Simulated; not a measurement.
# AsH3 (singlet): correlated methods under varied settings

Aim: run AsH3 (singlet) at one geometry under a spread of methods and options, and see what each costs and gives.

The runs use an electronic-structure code, Gaussian basis; the settings change from run to run.

14 further runs of the same task are left out: 8 that didn't finish, 6 set aside as unsound or not needed. Runs told in other sessions of the task aren't counted.

## 1. The geometry

The geometry is a PBE0/def2-TZVP stationary point (not a proven minimum). No spin-orbit coupling is included. The filled d shell of As may be among the frozen orbitals whatever the setting's name suggests.

4 atoms, charge 0, spin multiplicity 1.

Atoms are counted from 1 here; the program's logs count them from 0.

Bond lengths: As1–H2 1.522 Å, As1–H3 1.522 Å, As1–H4 1.522 Å. Angles: H2–As1–H3 92.0°, H2–As1–H4 92.0°, H3–As1–H4 92.0°.

## 2. CCSD on UHF/def2-SVP

in.yaml reads:

```yaml
crystal:
  periodic: [false, false, false]
  atoms:
    - {symbol: As, position_ang: [0.000180, 0.000018, -0.032875]}
    - {symbol: H, position_ang: [1.259297, 0.013995, 0.821503]}
    - {symbol: H, position_ang: [-0.648855, 1.086822, 0.811601]}
    - {symbol: H, position_ang: [-0.623856, -1.102121, 0.810570]}
basis:
  gaussian: {orbitals: def2-SVP}
magnetization: {spin_polarized: true, initial_magnetization: 0}
correlation: {method: ccsd, electrons: outside_noble_gas}
```

Run with:

```console
$ dft run in.yaml --threads 1 --pin off --events-out ev --progress --plain --max-ram 2393MiB
```

Standard output:

```text
Functional definition: HF
  name "HF"
  cite "Fock, Z. Phys. 61, 126 (1930) doi:10.1007/BF01340294"
  parent pbe
  exchange = exact_x
  correlation = 0
469 factors; integrals over basis functions are off by at most 1.1e-3 eV
mean field evaluation 1: about -60834.7355 eV, gradient 6.0e0 eV
mean field evaluation 2: about -60834.7423 eV, gradient 6.0e0 eV
mean field evaluation 4: about -60835.1575 eV, gradient 3.7e-1 eV
mean field evaluation 8: about -60835.1604 eV, gradient 1.3e-4 eV
mean field evaluation 16: about -60835.1604 eV, gradient 2.0e-6 eV
mean field -60835.16044726 eV, -2235.6509108840 hartree, gradient 2.0e-6 eV, S^2 0.000000; 0 other end points of the search recorded, 0 dependent functions left out
14 core orbitals not correlated: weight in the atoms' cores, before any rotation towards them, 1.000 or more for the frozen orbitals, at most 0.000 for the correlated occupied ones
reference -60835.16044726 eV, -2235.6509108840 hartree; 4, 4 occupied and 29, 29 virtual orbitals, 469 factors
second order -3.41847035 eV of doubles, -0.00000000 eV of singles
cycle   1  -3.96425229 eV  change   -5.5e-1 eV  update   5.5e-2
cycle   2  -4.15948676 eV  change   -2.0e-1 eV  update   2.0e-2
cycle   3  -4.16926672 eV  change   -9.8e-3 eV  update   4.8e-3
cycle   4  -4.16894587 eV  change    3.2e-4 eV  update   1.4e-3
cycle   5  -4.16856261 eV  change    3.8e-4 eV  update   4.6e-4
cycle   6  -4.16854377 eV  change    1.9e-5 eV  update   1.1e-4
cycle   7  -4.16856650 eV  change   -2.3e-5 eV  update   2.4e-5
cycle   8  -4.16856208 eV  change    4.4e-6 eV  update   4.9e-6
Total energy: -60839.32900934 eV, -2235.8041027149 hartree
```

Run time: 0.79 s. Hardware: 1 thread of Arm Neoverse V1, shared host.

From the report: ⟨S²⟩ of the determinant 0.000 (pure singlet: 0.00); correlation -4.1686 eV; T1 0.011; largest double amplitude 0.05.

## 3. MP2 on RHF/def2-TZVP

Changes to in.yaml since step 2:

```diff
@@ -8,4 +8,6 @@
 basis:
-  gaussian: {orbitals: def2-SVP}
-magnetization: {spin_polarized: true, initial_magnetization: 0}
-correlation: {method: ccsd, electrons: outside_noble_gas}
+  gaussian: {orbitals: def2-TZVP}
+magnetization: {spin_polarized: false}
+correlation: {method: mp2, electrons: all}
+accuracy: high
+scf: {lower_state_search: off}
```

Same command.

Standard output:

```text
Functional definition: HF
  name "HF"
  cite "Fock, Z. Phys. 61, 126 (1930) doi:10.1007/BF01340294"
  parent pbe
  exchange = exact_x
  correlation = 0
these checks for a lower state are left out or cut short: stability, starts, cluster_reference, orbital_swaps, neighbouring_geometries, increment
1066 factors; integrals over basis functions are off by at most 4.7e-9 eV
mean field evaluation 1: about -60842.2438 eV, gradient 8.7e0 eV
mean field evaluation 2: about -60842.2913 eV, gradient 8.7e0 eV
mean field evaluation 4: about -60842.7671 eV, gradient 6.6e-1 eV
mean field evaluation 8: about -60842.7701 eV, gradient 1.5e-3 eV
mean field -60842.77007420 eV, -2235.9305595159 hartree, gradient 1.1e-8 eV, S^2 0.000000; 0 other end points of the search recorded, 0 dependent functions left out
reference -60842.77007420 eV, -2235.9305595159 hartree; 18, 18 occupied and 48, 48 virtual orbitals, 1066 factors
second order -10.45947303 eV of doubles, -0.00000000 eV of singles
Total energy: -60853.22954722 eV, -2236.3149380600 hartree
Checks for a lower state left out: stability, starts, cluster_reference, orbital_swaps, neighbouring_geometries, increment
```

Wall time 0.97 s (1 thread of Arm Neoverse V1, shared host).

## 4. CISD/cc-pVDZ

Changes to in.yaml since step 3:

```diff
@@ -8,6 +8,3 @@
 basis:
-  gaussian: {orbitals: def2-TZVP}
-magnetization: {spin_polarized: false}
-correlation: {method: mp2, electrons: all}
-accuracy: high
-scf: {lower_state_search: off}
+  gaussian: {orbitals: cc-pVDZ}
+correlation: {active_space: {ras: {orbitals: [4, 0, 24], electrons: 8, max_holes: 2, max_particles: 2}, fixed_orbitals: true}}
```

Launched as before.

Standard output:

```text
Functional definition: HF
  name "HF"
  cite "Fock, Z. Phys. 61, 126 (1930) doi:10.1007/BF01340294"
  parent pbe
  exchange = exact_x
  correlation = 0
458 factors; integrals over basis functions are off by at most 1.1e-3 eV
mean field evaluation 1: about -60841.4827 eV, gradient 8.4e0 eV
mean field evaluation 2: about -60841.4849 eV, gradient 8.4e0 eV
mean field evaluation 4: about -60841.8981 eV, gradient 5.0e-1 eV
mean field evaluation 8: about -60841.8999 eV, gradient 1.4e-6 eV
mean field -60841.89992871 eV, -2235.8985822591 hartree, gradient 3.6e-6 eV, S^2 0.000000; 0 other end points of the search recorded, 0 dependent functions left out
reference -60841.89992871 eV, -2235.8985822591 hartree; 18, 18 occupied and 24, 24 virtual orbitals, 458 factors
state -60845.83277989 eV, -2236.0431118743 hartree
Total energy: -60845.83277989 eV, -2236.0431118743 hartree
```

Run time: 0.76 s. Hardware: 1 thread of Arm Neoverse V1, shared host.

From the report: 6,445 determinants.

## 5. CCSD(T) on RHF/def2-SVP

Changes to in.yaml since step 4:

```diff
@@ -8,3 +8,5 @@
 basis:
-  gaussian: {orbitals: cc-pVDZ}
-correlation: {active_space: {ras: {orbitals: [4, 0, 24], electrons: 8, max_holes: 2, max_particles: 2}, fixed_orbitals: true}}
+  gaussian: {orbitals: def2-SVP}
+magnetization: {spin_polarized: false}
+correlation: {method: ccsd_t, electrons: outside_noble_gas}
+accuracy: high
```

Same command.

Standard output, cut to the lines that bear on the results:

```text
Functional definition: HF
  name "HF"
  cite "Fock, Z. Phys. 61, 126 (1930) doi:10.1007/BF01340294"
  parent pbe
[...]
910 factors; integrals over basis functions are off by at most 4.2e-9 eV
[...]
mean field -60835.16052281 eV, -2235.6509136605 hartree, gradient 9.9e-9 eV, S^2 0.000000; 0 other end points of the search recorded, 0 dependent functions left out
14 core orbitals not correlated: weight in the atoms' cores, before any rotation towards them, 1.000 or more for the frozen orbitals, at most 0.000 for the correlated occupied ones
reference -60835.16052281 eV, -2235.6509136605 hartree; 4, 4 occupied and 29, 29 virtual orbitals, 910 factors
second order -3.41848498 eV of doubles, -0.00000000 eV of singles
cycle   1  -3.96424046 eV  change   -5.5e-1 eV  update   5.5e-2
[...]
cycle  18  -4.16855267 eV  change   5.2e-10 eV  update  6.0e-10
perturbative correction -0.09543119 eV, -0.0035070315 hartree
Total energy: -60839.42450667 eV, -2235.8076121771 hartree
```

Run time: 1 s. Hardware: 1 thread of Arm Neoverse V1, shared host.

From the report: correlation -4.2640 eV; T1 0.011; largest double amplitude 0.05.

## 6. CISD/def2-SVPD

Changes to in.yaml since step 5:

```diff
@@ -8,5 +8,3 @@
 basis:
-  gaussian: {orbitals: def2-SVP}
-magnetization: {spin_polarized: false}
-correlation: {method: ccsd_t, electrons: outside_noble_gas}
-accuracy: high
+  gaussian: {orbitals: def2-SVPD}
+correlation: {active_space: {ras: {orbitals: [4, 0, 44], electrons: 8, max_holes: 2, max_particles: 2}, fixed_orbitals: true}}
```

The command is unchanged.

Standard output:

```text
Functional definition: HF
  name "HF"
  cite "Fock, Z. Phys. 61, 126 (1930) doi:10.1007/BF01340294"
  parent pbe
  exchange = exact_x
  correlation = 0
599 factors; integrals over basis functions are off by at most 1.0e-3 eV
mean field evaluation 1: about -60834.7583 eV, gradient 8.3e0 eV
mean field evaluation 2: about -60834.7706 eV, gradient 8.4e0 eV
mean field evaluation 4: about -60835.1910 eV, gradient 6.2e-1 eV
mean field evaluation 8: about -60835.1941 eV, gradient 5.7e-2 eV
mean field -60835.19409461 eV, -2235.6521474012 hartree, gradient 1.4e-6 eV, S^2 0.000000; 0 other end points of the search recorded, 0 dependent functions left out
reference -60835.19409461 eV, -2235.6521474012 hartree; 18, 18 occupied and 44, 44 virtual orbitals, 599 factors
state -60839.30970390 eV, -2235.8033932529 hartree
Total energy: -60839.30970390 eV, -2235.8033932529 hartree
```

Run time: 1.3 s. Hardware: 1 thread of Arm Neoverse V1, shared host.

From the report: 21,561 determinants.

## 7. BCCD on UHF/6-31G*

Changes to in.yaml since step 6:

```diff
@@ -8,3 +8,4 @@
 basis:
-  gaussian: {orbitals: def2-SVPD}
-correlation: {active_space: {ras: {orbitals: [4, 0, 44], electrons: 8, max_holes: 2, max_particles: 2}, fixed_orbitals: true}}
+  gaussian: {orbitals: "6-31G*"}
+magnetization: {spin_polarized: true, initial_magnetization: 0}
+correlation: {method: bccd, electrons: all}
```

Launched as before.

Standard output, cut to the lines that bear on the results:

```text
Functional definition: HF
  name "HF"
  cite "Fock, Z. Phys. 61, 126 (1930) doi:10.1007/BF01340294"
  parent pbe
[...]
427 factors; integrals over basis functions are off by at most 5.0e-4 eV
[...]
mean field -60834.58459862 eV, -2235.6297488368 hartree, gradient 6.5e-6 eV, S^2 0.000000; 1 other end points of the search recorded, 0 dependent functions left out
reference -60834.58459862 eV, -2235.6297488368 hartree; 18, 18 occupied and 23, 23 virtual orbitals, 427 factors
second order -8.76175411 eV of doubles, -0.00000000 eV of singles
cycle   1  -8.44586921 eV  change    3.2e-1 eV  update   6.8e-2
[...]
cycle   9  -8.81802315 eV  change    3.4e-6 eV  update   4.0e-6
Total energy: -60843.40262177 eV, -2235.9538052107 hartree
```

Run time: 2.5 s. Hardware: 1 thread of Arm Neoverse V1, shared host.

From the report: ⟨S²⟩ of the determinant 0.000 (pure singlet: 0.00); correlation -8.8180 eV; largest double amplitude 0.05.

## 8. MP2 on RHF/6-31G

Changes to in.yaml since step 7:

```diff
@@ -8,4 +8,5 @@
 basis:
-  gaussian: {orbitals: "6-31G*"}
-magnetization: {spin_polarized: true, initial_magnetization: 0}
-correlation: {method: bccd, electrons: all}
+  gaussian: {orbitals: 6-31G}
+magnetization: {spin_polarized: false}
+correlation: {method: mp2, electrons: all}
+scf: {lower_state_search: full}
```

The command is unchanged.

Standard output:

```text
Functional definition: HF
  name "HF"
  cite "Fock, Z. Phys. 61, 126 (1930) doi:10.1007/BF01340294"
  parent pbe
  exchange = exact_x
  correlation = 0
346 factors; integrals over basis functions are off by at most 3.3e-4 eV
mean field evaluation 1: about -60832.2028 eV, gradient 8.2e0 eV
mean field evaluation 2: about -60832.2411 eV, gradient 8.3e0 eV
mean field evaluation 4: about -60832.5959 eV, gradient 4.1e-1 eV
mean field evaluation 8: about -60832.5969 eV, gradient 4.4e-4 eV
mean field -60832.59692094 eV, -2235.5567030293 hartree, gradient 2.4e-6 eV, S^2 0.000000; 0 other end points of the search recorded, 0 dependent functions left out
reference -60832.59692094 eV, -2235.5567030293 hartree; 18, 18 occupied and 17, 17 virtual orbitals, 346 factors
second order -7.22446533 eV of doubles, -0.00000000 eV of singles
Total energy: -60839.82138626 eV, -2235.8221972331 hartree
```

It took 0.33 s on 1 thread of Arm Neoverse V1, shared host.

## 9. CCSD(T) on RHF/6-31G

Changes to in.yaml since step 8:

```diff
@@ -10,3 +10,5 @@
 magnetization: {spin_polarized: false}
-correlation: {method: mp2, electrons: all}
-scf: {lower_state_search: full}
+hamiltonian: {pseudopotentials: {relativity: scalar}}
+correlation: {method: ccsd_t, electrons: all}
+accuracy: high
+output: {forces: true}
```

Launched as before.

Standard output, cut to the lines that bear on the results:

```text
Functional definition: HF
  name "HF"
  cite "Fock, Z. Phys. 61, 126 (1930) doi:10.1007/BF01340294"
  parent pbe
[...]
599 factors; integrals over basis functions are off by at most 3.9e-9 eV
[...]
mean field -61369.10024820 eV, -2255.2728366511 hartree, gradient 1.2e-8 eV, S^2 0.000000; 0 other end points of the search recorded, 0 dependent functions left out
reference -61369.10024820 eV, -2255.2728366511 hartree; 18, 18 occupied and 17, 17 virtual orbitals, 599 factors
second order -7.17842898 eV of doubles, -0.00000000 eV of singles
cycle   1  -6.96631992 eV  change    2.1e-1 eV  update   5.9e-2
[...]
cycle  18  -7.27285664 eV  change    2.9e-9 eV  update   2.1e-9
perturbative correction -0.08521429 eV, -0.0031315673 hartree
[...]
Total energy: -61376.45831912 eV, -2255.5432407702 hartree
Relativity: scalar
Atom 0 at     0.000180     0.000018    -0.032875 Å, force     0.002478     0.000240    -0.448964 eV/Å
Atom 1 at     1.259297     0.013995     0.821503 Å, force     0.433878     0.004884     0.152038 eV/Å
Atom 2 at    -0.648855     1.086822     0.811601 Å, force    -0.222478     0.373916     0.148641 eV/Å
Atom 3 at    -0.623856    -1.102121     0.810570 Å, force    -0.213878    -0.379040     0.148286 eV/Å
Dipole moment:    -0.000816    -0.000079     0.148506 e Å
```

Wall time 5.5 s (1 thread of Arm Neoverse V1, shared host).

From the report: correlation -7.3581 eV; T1 0.005; largest double amplitude 0.06.

## 10. BCCD(T) on UHF/6-31G

Changes to in.yaml since step 9:

```diff
@@ -9,6 +9,6 @@
   gaussian: {orbitals: 6-31G}
-magnetization: {spin_polarized: false}
-hamiltonian: {pseudopotentials: {relativity: scalar}}
-correlation: {method: ccsd_t, electrons: all}
+magnetization: {spin_polarized: true, initial_magnetization: 0}
+correlation: {method: bccd_t, electrons: all}
 accuracy: high
+scf: {lower_state_search: off}
 output: {forces: true}
```

Same command.

Standard output, cut to the lines that bear on the results:

```text
Functional definition: HF
  name "HF"
  cite "Fock, Z. Phys. 61, 126 (1930) doi:10.1007/BF01340294"
  parent pbe
[...]
599 factors; integrals over basis functions are off by at most 3.9e-9 eV
[...]
mean field -60832.59721992 eV, -2235.5567140167 hartree, gradient 8.7e-9 eV, S^2 0.000000; 0 other end points of the search recorded, 0 dependent functions left out
reference -60832.59721992 eV, -2235.5567140167 hartree; 18, 18 occupied and 17, 17 virtual orbitals, 599 factors
second order -7.22458820 eV of doubles, -0.00000000 eV of singles
cycle   1  -6.98314498 eV  change    2.4e-1 eV  update   5.9e-2
[...]
cycle  18  -7.29512807 eV  change   2.9e-10 eV  update  5.0e-10
perturbative correction -0.09668984 eV, -0.0035532862 hartree
[...]
Total energy: -60839.98903783 eV, -2235.8283583147 hartree
Atom 0 at     0.000180     0.000018    -0.032875 Å, force     0.002456     0.000238    -0.444963 eV/Å
Atom 1 at     1.259297     0.013995     0.821503 Å, force     0.474468     0.005348     0.150927 eV/Å
Atom 2 at    -0.648855     1.086822     0.811601 Å, force    -0.243163     0.408831     0.147212 eV/Å
Atom 3 at    -0.623856    -1.102121     0.810570 Å, force    -0.233761    -0.414416     0.146824 eV/Å
Dipole moment:    -0.000899    -0.000087     0.163710 e Å
Checks for a lower state left out: starts, cluster_reference, orbital_swaps, neighbouring_geometries, increment
```

Wall time 24 s (1 thread of Arm Neoverse V1, shared host); peak memory 0.31 GiB.

From the report: ⟨S²⟩ of the determinant 0.000 (pure singlet: 0.00); correlation -7.3918 eV; largest double amplitude 0.06.

## 11. All runs side by side

```csv
level,correlated,functions,energy (eV),time
CCSD on UHF/def2-SVP,outside noble gas,47,-60839.3290,0.79 s
MP2 on RHF/def2-TZVP,all,66,-60853.2295,0.97 s
CISD/cc-pVDZ,outside noble gas,42,-60845.8328,0.76 s
CCSD(T) on RHF/def2-SVP,outside noble gas,47,-60839.4245,1 s
CISD/def2-SVPD,outside noble gas,62,-60839.3097,1.3 s
BCCD on UHF/6-31G*,all,41,-60843.4026,2.5 s
MP2 on RHF/6-31G,all,35,-60839.8214,0.33 s
CCSD(T) on RHF/6-31G (relativity set),all,35,-61376.4583,5.5 s
BCCD(T) on UHF/6-31G,all,35,-60839.9890,24 s
```

## 12. Outcome

| quantity | value |
| --- | --- |
| runs | 9 |
| quickest | MP2 on RHF/6-31G, 0.33 s |
| slowest | BCCD(T) on UHF/6-31G, 24 s |

**Reading.** Total energies in different bases, with other cores or another treatment of relativity can't be set against each other. «valence» and «outside noble gas» are the program's key words; the logs give how many orbitals each freezes, and for Ga to Kr the 3d shell needn't follow the word's plain sense. BCCD(T) on UHF/6-31G took 71 times as long as MP2 on RHF/6-31G; the jobs differ in more than the method.
